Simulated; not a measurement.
# CH on As (001)

This session takes As and sets out to find where and how strongly CH adsorbs.

Computed with an electronic-structure code (DFT PBEsol, scalar-relativistic, plane waves, PAW, unless a step's input says otherwise).

3 further runs of the same task are left out: 3 set aside as unsound or not needed.

### 1 Starting point

The structure is monoclinic, space group Cm (No. 8). Conventional cell: a = 10.868 Å, b = 3.727 Å, c = 22.965 Å, α = 90.00°, β = 90.00°, γ = 90.00°. As (site symmetry m) is surrounded by 2 As at 2.50 Å. As (site symmetry m) has 3 As at 2.48 to 2.50 Å as nearest neighbours. As (site symmetry m) is surrounded by 3 As at 2.48 to 2.54 Å. As (site symmetry m) has 4 As at 2.52 to 2.68 Å as nearest neighbours. Around As (site symmetry m) lie 3 As at 2.48 to 2.68 Å. As (site symmetry m) is surrounded by 3 As at 2.48 to 2.52 Å.

Structure file:

```cif
data_structure
_symmetry_space_group_name_H-M 'Cm'
_symmetry_Int_Tables_number 8
_cell_length_a 10.8681
_cell_length_b 3.7266
_cell_length_c 22.9654
_cell_angle_alpha 90.000
_cell_angle_beta 90.000
_cell_angle_gamma 90.000
_cell_volume 930.13
loop_
_atom_site_label
_atom_site_type_symbol
_atom_site_symmetry_multiplicity
_atom_site_Wyckoff_symbol
_atom_site_fract_x
_atom_site_fract_y
_atom_site_fract_z
_atom_site_occupancy
As1 As 2 a 0.38811 0.50000 0.37012 1
As2 As 2 a 0.38811 0.00000 0.44272 1
As3 As 2 a 0.11189 0.50000 0.46370 1
As4 As 2 a 0.07522 0.00000 0.53670 1
As5 As 2 a 0.32904 0.50000 0.53901 1
As6 As 2 a 0.26029 0.00000 0.60263 1
```

Miller indices refer to the conventional cell of the relaxed bulk, Cmce (No. 64): a = 3.727 Å, b = 10.868 Å, c = 4.298 Å, α = 90.00°, β = 90.00°, γ = 90.00°.

It is a (001) slab, 6.0 Å thick as cut, with 17 Å of vacuum; its outer planes are As (top) and As (bottom). An earlier relaxation, lower half held, gave -28876.1684 eV, work function 4.19 eV (top face), 4.83 eV (bottom face), dipole along +c 0.072 e·Å per cell.

### 2 Start: CH, top (As)

File input.yaml:

```yaml
crystal:
  lattice:
    - [3.7266140423, 0.0, 0.0]
    - [-1.8633070211, 5.4340663515, 0.0]
    - [0.0, 0.0, 26.0654381564]
  atoms:
    - { symbol: As, position: [0.8881117848, 0.7762235696, 0.3261023256] }
    - { symbol: As, position: [0.3881117848, 0.7762235696, 0.3900649399] }
    - { symbol: As, position: [0.6118882152, 0.2237764304, 0.4085529746] }
    - { symbol: As, position: [0.0750816191, 0.1504313069, 0.4728683099] }
    - { symbol: As, position: [0.828491725, 0.6580802799, 0.4749056507] }
    - { symbol: As, position: [0.2597703457, 0.5205711901, 0.5309599659] }
    - { symbol: C, position: [0.2597703457, 0.5205711901, 0.6061553257] }
    - { symbol: H, position: [0.2597703457, 0.5205711901, 0.6483568031] }
basis:
  ecutwfc: 420
kpoints:
  mp_grid: { grid: [8, 6, 1] }
hamiltonian:
  xc: pbesol
scf:
  occupations: { method: gaussian, width: 0.1 }
output:
  forces: true
  eigenvalues: true
  write_density: true
  write_potential: true
  elf: true
  volumetric_format: npy
relax:
  adjacent_minimum: "off"
  f_tol: 0.03
  max_steps: 70
  constraints: [{ sites: [0, 1, 2] }]
efield:
  axis: 3
  dipole_correction: true
  ramp_width: 0.04
```

The run is started by

```bash
dft run input.yaml --threads 1 --pin off --max-ram 2560MiB --backend cpu --events-out ev --progress --plain --runs-dir out
```

Log:

```text
Warning: RAYON_NUM_THREADS=1 ignored (pool sized by the plan → 1); use --threads N
Engine: dft, x86_64-unknown-linux-gnu
Pseudopotentials: kind: paw
Pseudopotential: As, paw, valence charge 15, recommended cutoff 420 eV (normal), As.paw
Pseudopotential: C, paw, valence charge 4, recommended cutoff 420 eV (normal), C.paw
Pseudopotential: H, paw, valence charge 1, recommended cutoff 420 eV (normal), H.paw
Functional definition: PBEsol
  exchange = pbesol_x
  correlation = pbesol_c
Crystal: 8 atoms, lattice volume = 527.843 Å³
Basis set: ecut = 420 eV, 10311 PW (Γ), exchange–correlation on 50×80×360 points (8 copies of the dense FFT grid, shifted against one another)
Bands: 57, of which v1, the nominal top of the filled ones, is band 48 counted from 1 (47 counted from 0)
Symmetry: 1 space group operations
Space group: P1 (ITA 1), of the structure as read, at distance tolerance 8.1e-5 Å
k-points: 26 of 48 (time reversal used)
Non-local potential: As, projectors of the file, l = 0: 2, l = 1: 2, l = 2: 3, l = 3: 1
Non-local potential: C, projectors of the file, l = 0: 2, l = 1: 2, l = 2: 1
Non-local potential: H, projectors of the file, l = 0: 2, l = 1: 1
PAW form: soft (Blöchl's): semilocal exchange-correlation on the pseudo side does not see the compensation charge
PAW frozen core: As, regenerated for the run's functional, and the local potential with it (the file was generated under x = pbe(κ = 0.804, μ = 0.2195149727645171), c = pbe(β = 0.06672455060314922))
PAW frozen core: C, regenerated for the run's functional, and the local potential with it (the file was generated under x = pbe(κ = 0.804, μ = 0.2195149727645171), c = pbe(β = 0.06672455060314922))
PAW one-centre angular grid: As, 590 points (default); XC on 64 Gauss nodes
PAW one-centre angular grid: C, 110 points (default); XC on 64 Gauss nodes
PAW one-centre angular grid: H, 110 points (default); XC on 64 Gauss nodes
Initial density: superposition of atomic densities (neutral atoms: chi_scale 0, normalization atom), corrected by the library's trained network
Initial wavefunctions: pseudopotential atomic-orbital guess
Functional: x = pbesol(κ = 0.804, μ = 0.12345679012345678), c = pbesol(β = 0.046)
SCF iter   1: F=—  HF=-29133.267394 eV  |F-HF|=—  |Δ(HF+E_count)|=         —  Δρ=4.83e-3  dr2=3.09e-1  ethr=1.77e-3  p=0.036 e·Å  D=1.24e-2 V/Å  ΔV_dip=-0.32 eV  dr2_dipole=5.81e-2  V_vac-E_F(+/−)=4.70/5.02 eV  ⟨swp⟩=8.3  Hψ=6084  notcnv=0
efield: sawtooth ramp at fractional position 0.9672 (placed from the atoms, in the widest stretch of the axis that holds none; the zero of the levels goes with the place), width 0.0400; the density the first Hamiltonian is built on has a dipole p = 0.036 e·Å; the dipole correction subtracts the counter field D = 1.24e-2 V/Å, which shifts the + side's vacuum level by -0.32 eV against the − side's; the planar-averaged density in the ramp window peaks in size at 1.8e-6 e/Å³
preconditioner: auto → LDOS  [metal: Δε(μ)=0.022 eV  Ē_g=8.567 eV  σ=0.100 eV  W_gap=0.12  n_scr=82 (ndim 8)  ℏωp=9.6 eV  f_vac=0.662  D(μ)=4.23/eV (n_scr^D=14)  β→1.0]
SCF iter   2: F=—  HF=-29133.237424 eV  |F-HF|=—  |Δ(HF+E_count)|=   3.00e-2  Δρ=1.77e-3  dr2=3.02e-2  ethr=3.26e-4  p=0.047 e·Å  D=1.61e-2 V/Å  ΔV_dip=-0.42 eV  dr2_dipole=5.33e-3  V_vac-E_F(+/−)=4.40/4.82 eV  ⟨swp⟩=2.0  Hψ=2220  notcnv=0  defer=50
SCF iter   3: F=—  HF=-29133.235428 eV  |F-HF|=—  |Δ(HF+E_count)|=   2.00e-3  Δρ=8.76e-4  dr2=1.26e-2  ethr=3.18e-5  p=0.054 e·Å  D=1.84e-2 V/Å  ΔV_dip=-0.48 eV  dr2_dipole=3.07e-3  V_vac-E_F(+/−)=4.38/4.86 eV  ⟨swp⟩=2.0  Hψ=2862  notcnv=0  defer=50
SCF iter   4: F=—  HF=-29133.233582 eV  |F-HF|=—  |Δ(HF+E_count)|=   1.85e-3  Δρ=1.81e-4  dr2=2.47e-4  ethr=1.33e-5  p=0.052 e·Å  D=1.78e-2 V/Å  ΔV_dip=-0.46 eV  dr2_dipole=9.28e-6  V_vac-E_F(+/−)=4.38/4.84 eV  ⟨swp⟩=2.8  Hψ=2599  notcnv=0  defer=50
SCF iter   5: F=—  HF=-29133.233687 eV  |F-HF|=—  |Δ(HF+E_count)|=   1.05e-4  Δρ=5.77e-5  dr2=3.36e-5  ethr=2.60e-7  p=0.052 e·Å  D=1.79e-2 V/Å  ΔV_dip=-0.47 eV  dr2_dipole=1.34e-6  V_vac-E_F(+/−)=4.37/4.84 eV  ⟨swp⟩=2.0  Hψ=2701  notcnv=0  defer=50
SCF iter   6: F=-29133.233683 eV  HF=-29133.233683 eV  |F-HF|=2.82e-7  |Δ(HF+E_count)|=   3.57e-6  Δρ=2.18e-5  dr2=3.83e-6  ethr=2.37e-8  p=0.052 e·Å  D=1.79e-2 V/Å  ΔV_dip=-0.47 eV  dr2_dipole=1.09e-7  V_vac-E_F(+/−)=4.37/4.84 eV  ⟨swp⟩=18.7  Hψ=15259  notcnv=0
SCF 1 converged in 6 iterations: F = -29133.233683 eV  dr2 = 3.83e-6
relax step   1: F+E_penalty+E_count = -29133.23368308 eV  Δ(F+E_penalty+E_count) = +0.000e0 eV  max|allowed force component| = 5.492e0 eV/Å  Δτ_max = 0.0000 Å  (6 SCF iters, dr2 threshold 2.25e-5 eV, accepted)
[... from here on, the SCF cycles and remarks between the steps are left out ...]
relax step   2: F+E_penalty+E_count = -29134.23478084 eV  Δ(F+E_penalty+E_count) = -1.001e0 eV  max|allowed force component| = 3.181e0 eV/Å  Δτ_max = 0.1923 Å  (6 SCF iters, dr2 threshold 1.00e-4 eV, accepted)
relax step   3: F+E_penalty+E_count = -29134.29794080 eV  Δ(F+E_penalty+E_count) = -6.316e-2 eV  max|allowed force component| = 5.432e0 eV/Å  Δτ_max = 0.1906 Å  (6 SCF iters, dr2 threshold 1.00e-4 eV, accepted)
relax step   4: F+E_penalty+E_count = -29134.55144683 eV  Δ(F+E_penalty+E_count) = -2.535e-1 eV  max|allowed force component| = 1.700e-1 eV/Å  Δτ_max = 0.1946 Å  (6 SCF iters, dr2 threshold 1.00e-4 eV, accepted)
relax step   5: F+E_penalty+E_count = -29134.58696767 eV  Δ(F+E_penalty+E_count) = -3.552e-2 eV  max|allowed force component| = 1.503e-1 eV/Å  Δτ_max = 0.1954 Å  (8 SCF iters, dr2 threshold 1.81e-6 eV, accepted)
relax step   6: F+E_penalty+E_count = -29134.63917488 eV  Δ(F+E_penalty+E_count) = -5.221e-2 eV  max|allowed force component| = 4.168e-1 eV/Å  Δτ_max = 0.1991 Å  (8 SCF iters, dr2 threshold 1.41e-6 eV, accepted)
relax step   7: F+E_penalty+E_count = -29134.75329242 eV  Δ(F+E_penalty+E_count) = -1.141e-1 eV  max|allowed force component| = 1.236e0 eV/Å  Δτ_max = 0.1949 Å  (7 SCF iters, dr2 threshold 1.00e-4 eV, accepted)
relax step   8: F+E_penalty+E_count = -29134.90717518 eV  Δ(F+E_penalty+E_count) = -1.539e-1 eV  max|allowed force component| = 1.446e0 eV/Å  Δτ_max = 0.1949 Å  (6 SCF iters, dr2 threshold 1.00e-4 eV, accepted)
relax step   9: F+E_penalty+E_count = -29135.01612277 eV  Δ(F+E_penalty+E_count) = -1.089e-1 eV  max|allowed force component| = 7.720e-1 eV/Å  Δτ_max = 0.1941 Å  (5 SCF iters, dr2 threshold 1.00e-4 eV, accepted)
relax step  10: F+E_penalty+E_count = -29135.04544401 eV  Δ(F+E_penalty+E_count) = -2.932e-2 eV  max|allowed force component| = 3.525e-1 eV/Å  Δτ_max = 0.1941 Å  (6 SCF iters, dr2 threshold 1.00e-4 eV, accepted)
relax step  11: F+E_penalty+E_count = -29135.05448314 eV  Δ(F+E_penalty+E_count) = -9.039e-3 eV  max|allowed force component| = 2.166e-1 eV/Å  Δτ_max = 0.2000 Å  (6 SCF iters, dr2 threshold 2.59e-5 eV, accepted)
relax step  12: F+E_penalty+E_count = -29135.05511503 eV  Δ(F+E_penalty+E_count) = -6.319e-4 eV  max|allowed force component| = 3.364e-1 eV/Å  Δτ_max = 0.1951 Å  (7 SCF iters, dr2 threshold 9.78e-6 eV, accepted)
relax step  13: F+E_penalty+E_count = -29135.06148376 eV  Δ(F+E_penalty+E_count) = -6.369e-3 eV  max|allowed force component| = 5.528e-1 eV/Å  Δτ_max = 0.1989 Å  (6 SCF iters, dr2 threshold 4.27e-5 eV, accepted)
relax step  14: F+E_penalty+E_count = -29135.06835427 eV  Δ(F+E_penalty+E_count) = -6.871e-3 eV  max|allowed force component| = 1.130e-1 eV/Å  Δτ_max = 0.1082 Å  (5 SCF iters, dr2 threshold 1.00e-4 eV, accepted)
relax step  15: F+E_penalty+E_count = -29135.07017207 eV  Δ(F+E_penalty+E_count) = -1.818e-3 eV  max|allowed force component| = 4.055e-2 eV/Å  Δτ_max = 0.0969 Å  (8 SCF iters, accepted)
relax step  16: F+E_penalty+E_count = -29135.07099112 eV  Δ(F+E_penalty+E_count) = -8.191e-4 eV  max|allowed force component| = 6.939e-2 eV/Å  Δτ_max = 0.1486 Å  (8 SCF iters, accepted)
relax step  17: F+E_penalty+E_count = -29135.06342483 eV  Δ(F+E_penalty+E_count) = +7.566e-3 eV  max|allowed force component| = 2.004e-1 eV/Å  Δτ_max = 0.1945 Å  (8 SCF iters, rejected (line search))
relax step  18: F+E_penalty+E_count = -29135.07173966 eV  Δ(F+E_penalty+E_count) = -7.485e-4 eV  max|allowed force component| = 2.866e-2 eV/Å  Δτ_max = 0.0418 Å  (9 SCF iters, accepted)
relax step  19: F+E_penalty+E_count = -29135.07217118 eV  Δ(F+E_penalty+E_count) = -4.315e-4 eV  max|allowed force component| = 5.465e-2 eV/Å  Δτ_max = 0.0993 Å  (7 SCF iters, accepted)
relax step  20: F+E_penalty+E_count = -29135.07226894 eV  Δ(F+E_penalty+E_count) = -9.777e-5 eV  max|allowed force component| = 4.418e-2 eV/Å  Δτ_max = 0.0259 Å  (6 SCF iters, accepted)
relax step  21: F+E_penalty+E_count = -29135.07236981 eV  Δ(F+E_penalty+E_count) = -1.009e-4 eV  max|allowed force component| = 4.772e-2 eV/Å  Δτ_max = 0.0444 Å  (6 SCF iters, dr2 threshold 1.28e-6 eV, accepted)
relax step  22: F+E_penalty+E_count = -29135.07241316 eV  Δ(F+E_penalty+E_count) = -4.335e-5 eV  max|allowed force component| = 4.680e-2 eV/Å  Δτ_max = 0.0205 Å  (5 SCF iters, dr2 threshold 1.49e-6 eV, accepted)
relax step  23: F+E_penalty+E_count = -29135.07247055 eV  Δ(F+E_penalty+E_count) = -5.738e-5 eV  max|allowed force component| = 1.962e-2 eV/Å  Δτ_max = 0.0196 Å  (5 SCF iters, dr2 threshold 2.11e-6 eV, accepted)
relax step  24: F+E_penalty+E_count = -29135.07247062 eV  Δ(F+E_penalty+E_count) = -7.538e-8 eV  max|allowed force component| = 1.961e-2 eV/Å  Δτ_max = 0.0000 Å  (3 SCF iters, accepted)
relax step  25: F+E_penalty+E_count = -29135.07162167 eV  Δ(F+E_penalty+E_count) = +8.490e-4 eV  max|allowed force component| = 5.454e-2 eV/Å  Δτ_max = 0.0392 Å  (6 SCF iters, rejected (line search))
relax step  26: F+E_penalty+E_count = -29135.07248001 eV  Δ(F+E_penalty+E_count) = -9.388e-6 eV  max|allowed force component| = 2.162e-2 eV/Å  Δτ_max = 0.0048 Å  (6 SCF iters, accepted)
WARN: The output density's exchange-correlation potential varies sharply where the density is thin. Do not read a vacuum level from v_tot or v_xc, or from such a field of the output density. On a cell that repeats whose density bears no net charge and no dipole along the vacuum's axis use v_es (v_loc + v_h of the components); under efield.dipole_correction with no amplitude use v_es + v_field, which holds any external_charges[].barrier, or the levels of the report's work_function block, which leave it out; under a non-zero efield.amplitude the vacuum is tilted and has no level; on a cell that repeats and bears such a dipole with no correction it is tilted too, and efield.dipole_correction with no amplitude gives each side of its ramp a level where efield: is served; in a cell that repeats whose density bears a net charge (total_charge, or a fill off its count) it is curved and has none; of a slab under crystal.periodic whose density bears no net charge use v_es, which has a level on each side, short of where the two are joined; of another it falls or rises all the way out and has none; of a slab beside external_charges read slab_vacuum_level instead, which it has where they leave it neutral. The grid or the basis barely resolves most such structure, and the values can differ between equally converged runs; as a rule a tighter scf.convergence.dr2_threshold does not remove it. Where the density itself ripples (under the LDA too) a higher basis.ecutwfc lessens it. The files hold the spikes' plane waves up to the density's cutoff. Files: v_tot_of_output_density and the like, and their columns of v_z.tsv (output.write_potential); v_xc_of_output_density and the like, and their columns of v_comp_z.tsv (output.write_potential_components). Measured: with its Gaussian average of σ = 0.25 Å subtracted twice, the exchange-correlation potential is over 0.1 eV at 1029 of the grid points where the equally averaged density (valence and model cores) is under 1e-3 e/Å³, and 0.645 eV at the most among them, at an averaged density of 5.4e-4 e/Å³. The input density's (outcome.potential() and, of a run that writes arrays, v_tot and v_xc) is over 0.1 eV, so measured, at 1025 points of its own thin density, 0.645 eV at the most. See output.write_potential in the manual, Limitations
SCF converged after 6 iterations
Free energy (F): -29135.072480 eV
Harris-Foulkes:  -29135.072480 eV  (|F-HF|=1.71e-8)
Internal energy: -29135.056676 eV  (E = F + TS)
E sigma→0 (E₀):  -29135.064578 eV
Entropy (-TS):   -0.015804 eV (-1.976 meV/atom)
Fermi energy:    -1.187385 eV
Dipole field:    D = -0.019947 V/Å  (p = -0.058185 e·Å, saw-weighted, corrected)
Work function:   Φ+ = 5.3610 eV   Φ− = 4.8411 eV
Levels:          The Fermi level and band energies are counted from a zero that moves with the ramp; work functions are not
--- Per-component energies (eV) ---
  E_band       = -2463.862431
  E_kinetic    = 708.450113
  E_local      = -102592.180211  (includes V_loc(G=0)·N_el)
  E_nonlocal   = -3980.080765
  E_hartree    = 51277.871804
  E_xc         = -522.407986
  E_vxc        = -537.510887  (∫ρ·V_xc dr)
  E_paw        = -10850.752202  (= ΣΔE_a)
  E_vpaw       = 1383.674412  (= ΣTr[D̂ρ^β])
  E_aug_tail   = -0.001206  (compensation charges beyond the density's cutoff)
  E_efield     = 0.000580  (sawtooth field / dipole correction)
  E_vefield    = -1.936733  (∫n·V_field dr)
  E_ewald      = 36818.223523
  E_core_change = 5.819673  (= ΣΔE_core)
  E_smearing   = -0.015804  (= −TS)
  E_closure    = 0.000000  (closes the sum)
  Σ components = -29135.072480   (vs F -29135.072480, Δ=0.00e0)
--- Forces (eV/Å), atoms counted from 1 ---
  atom   1  As    -0.04703105    -0.05911640     1.03224668
  atom   2  As     0.09079536     0.08835086    -0.90945201
  atom   3  As    -0.04252659    -0.02905730    -0.12446820
  atom   4  As    -0.00219325     0.00194374     0.00183459
  atom   5  As    -0.00143911    -0.00363634    -0.00034398
  atom   6  As     0.00971228     0.00257019     0.01542805
  atom   7  C     -0.00723508    -0.00134576    -0.02162190
  atom   8  H     -0.00012696     0.00027841     0.00629448
  max |Σ_I F_I| component: 8.23e-5 eV/Å
--- Band table (eV; the first three rows and the last of 26) ---
  k-point 0: bands = ["-37.2295", "-37.2193", "-37.1963", "-37.1703", "-37.1525", "-37.0609", "-37.0570", "-37.0141", "-37.0119", "-36.9983", "-36.9943", "-36.9909", "-36.9833", "-36.9763", "-36.9754", "-36.9677", "-36.9640", "-36.9632", "-36.9591", "-36.9399", "-36.9267", "-36.9223", "-36.9158", "-36.9057", "-36.8894", "-36.6557", "-36.6483", "-36.6068", "-36.5934", "-36.5831", "-15.5772", "-14.5957", "-13.3701", "-12.3043", "-9.8816", "-9.1675", "-7.9810", "-6.6679", "-5.1336", "-4.5927", "-4.0433", "-3.4391", "-2.9682", "-2.9027", "-2.8458", "-2.0500", "-1.6323", "-1.1390", "-0.2656", "-0.1903", "1.0015", "1.3464", "1.5631", "1.8588", "2.6388", "2.8656", "3.2706"]
[... 3 lines left out ...]
--- Relaxed structure (26 steps of the walk, 24 accepted, 0 SCFs on fresh bases) ---
  F+E_penalty+E_count = -29135.07248001 eV   max|allowed force component| = 2.162e-2 eV/Å
  atoms:
    - { symbol: As, position: [0.8881117848, 0.7762235696, 0.3261023256] }
    - { symbol: As, position: [0.3881117848000001, 0.7762235696, 0.3900649399000001] }
    - { symbol: As, position: [0.6118882152, 0.22377643039999998, 0.40855297460000006] }
    - { symbol: As, position: [0.10173199390339265, 0.20144149095460862, 0.47289158880186233] }
    - { symbol: As, position: [0.8653089815972015, 0.7481921090122049, 0.4856197640195683] }
    - { symbol: As, position: [0.4082861982541227, 0.7879475150953595, 0.5482797311124091] }
    - { symbol: C, position: [0.5649373294139147, 0.8252222221254265, 0.6119042029629735] }
    - { symbol: H, position: [0.34325641047678157, 0.8380540841907393, 0.6392134085885425] }
```

Run time: 21 min. Hardware: 1 thread of AMD EPYC 9B14 (Zen 4), shared host; peak memory 1.1 GiB.

Step by step:

```csv
step,E - E(step 1) (eV/cell),largest force component (eV/Å)
1,0.0000,5.4917
2,-1.0011,3.1813
3,-1.0643,5.4317
4,-1.3178,0.1700
5,-1.3533,0.1503
6,-1.4055,0.4168
7,-1.5196,1.2364
8,-1.6735,1.4461
9,-1.7824,0.7720
10,-1.8118,0.3525
11,-1.8208,0.2166
12,-1.8214,0.3364
13,-1.8278,0.5528
14,-1.8347,0.1130
15,-1.8365,0.0406
16,-1.8373,0.0694
17,-1.8297,0.2004
18,-1.8381,0.0287
19,-1.8385,0.0547
20,-1.8386,0.0442
21,-1.8387,0.0477
22,-1.8387,0.0468
23,-1.8388,0.0196
24,-1.8388,0.0196
25,-1.8379,0.0545
26,-1.8388,0.0216
```

Step 1 is the start. Steps 17, 25 were tried and not accepted.

A dipole layer in the vacuum cancels the field that periodic copies would set up if the slab's two faces differ.

Atoms 1, 2, 3 (counted from 1; the input counts from 0) are held at their places.

From the log: work function 5.36 eV (top face), 4.84 eV (bottom face); dipole along +c -0.058 e·Å per cell.

Density in a lattice plane of the grid's cell (edges 3.73 and 26.07 Å, at 0.825 of the third edge), which holds C and H.

Ten even steps from '0' (0.00 e/Å³) to '9' (14.46 e/Å³):
```
000000
000000
000000
000000
000000
000000
000000
000110
007900
100002
000000
005400
000000
000000
000000
000000
000000
000000
000000
000000
```
Columns run along the first of these edges and rows up along the second, over one cell in 6 and 20 even steps from the bottom left corner. Atoms in the plane (fractional): C at (0.56, 0.61), H at (0.34, 0.64).

ELF in the same plane.

Values, 12 rows by 6 columns:
```
0.00 0.00 0.00 0.00 0.00 0.00
0.00 0.00 0.00 0.00 0.00 0.00
0.00 0.00 0.00 0.00 0.00 0.00
0.01 0.60 0.95 0.66 0.39 0.28
0.04 0.36 0.62 0.77 0.77 0.50
0.50 0.55 0.37 0.47 0.58 0.44
0.09 0.48 0.67 0.66 0.44 0.09
0.33 0.61 0.36 0.37 0.61 0.31
0.47 0.20 0.01 0.02 0.23 0.48
0.00 0.00 0.00 0.00 0.00 0.00
0.00 0.00 0.00 0.00 0.00 0.00
0.00 0.00 0.00 0.00 0.00 0.00
```
Columns run along the first of these edges and rows up along the second, over one cell in 6 and 12 even steps from the bottom left corner. Atoms in the plane (fractional): C at (0.56, 0.61), H at (0.34, 0.64).

Both are smooth fields of the valence electrons: close to the nuclei they are not physical.

Maxima of ELF outside the ion cores: 1.00 at H; 0.95 beside C, off the lines to its neighbours, 0.8 Å from C; 0.86 beside As, off the lines to its neighbours, 1.4 Å from As.

(Part 1 of 3 ends here.)
